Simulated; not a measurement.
A run of the program is set up as follows.

Contents of input.yaml:

```yaml
crystal:
  lattice:
    - [0.0, 2.967667, 2.967667]
    - [2.967667, 0.0, 2.967667]
    - [2.967667, 2.967667, 0.0]
  atoms:
    - { symbol: Te, position: [0.5, 0.5, 0.5] }
    - { symbol: As, position: [0.0, 0.0, 0.0] }
kpoints:
  mp_grid: { grid: [8, 8, 8] }
scf:
  occupations: { method: fermi_dirac, width: 0.05 }
hamiltonian:
  xc: pbesol
  pseudopotentials: { kind: all_electron, lapw: { basis_error: 0.001 } }
output:
  forces: true
  stress: true
relax:
  f_tol: 0.01
  max_steps: 60
  cell: { p_target: 10 }
```

Potentials or basis: all-electron LAPW, scalar-relativistic.

Command:

```console
$ dft run input.yaml --threads 1 --pin off --max-ram 3072MiB --backend cpu --events-out ev --progress --plain --runs-dir out
```

Q: What does it give for the relaxed cell?

A: a = 3.989 Å, b = 3.989 Å, c = 3.989 Å, α = 60.00°, β = 60.00°, γ = 60.00°.

Q: What does it give for the space group after relaxing (to 0.05 Å)?

A: Fm-3m (No. 225).

Q: What does it give for the relaxed volume?

A: 22.44 Å³/atom.

Final structure:
```yaml
crystal:
  lattice:
    - [0.00000, 2.82041, 2.82041]
    - [2.82041, 0.00000, 2.82041]
    - [2.82041, 2.82041, 0.00000]
  atoms:
    - { symbol: Te, position: [0.50000, 0.50000, 0.50000] }
    - { symbol: As, position: [0.00000, 0.00000, 0.00000] }
```

Spin-orbit coupling is left out, which matters for the levels of Te.

Cost: the PBEsol cell relaxation behind this (2 atoms in its input) took 23 s on one thread of Arm Neoverse V2, with a peak memory of 0.31 GiB. The host was shared with other jobs. The program was a development build.
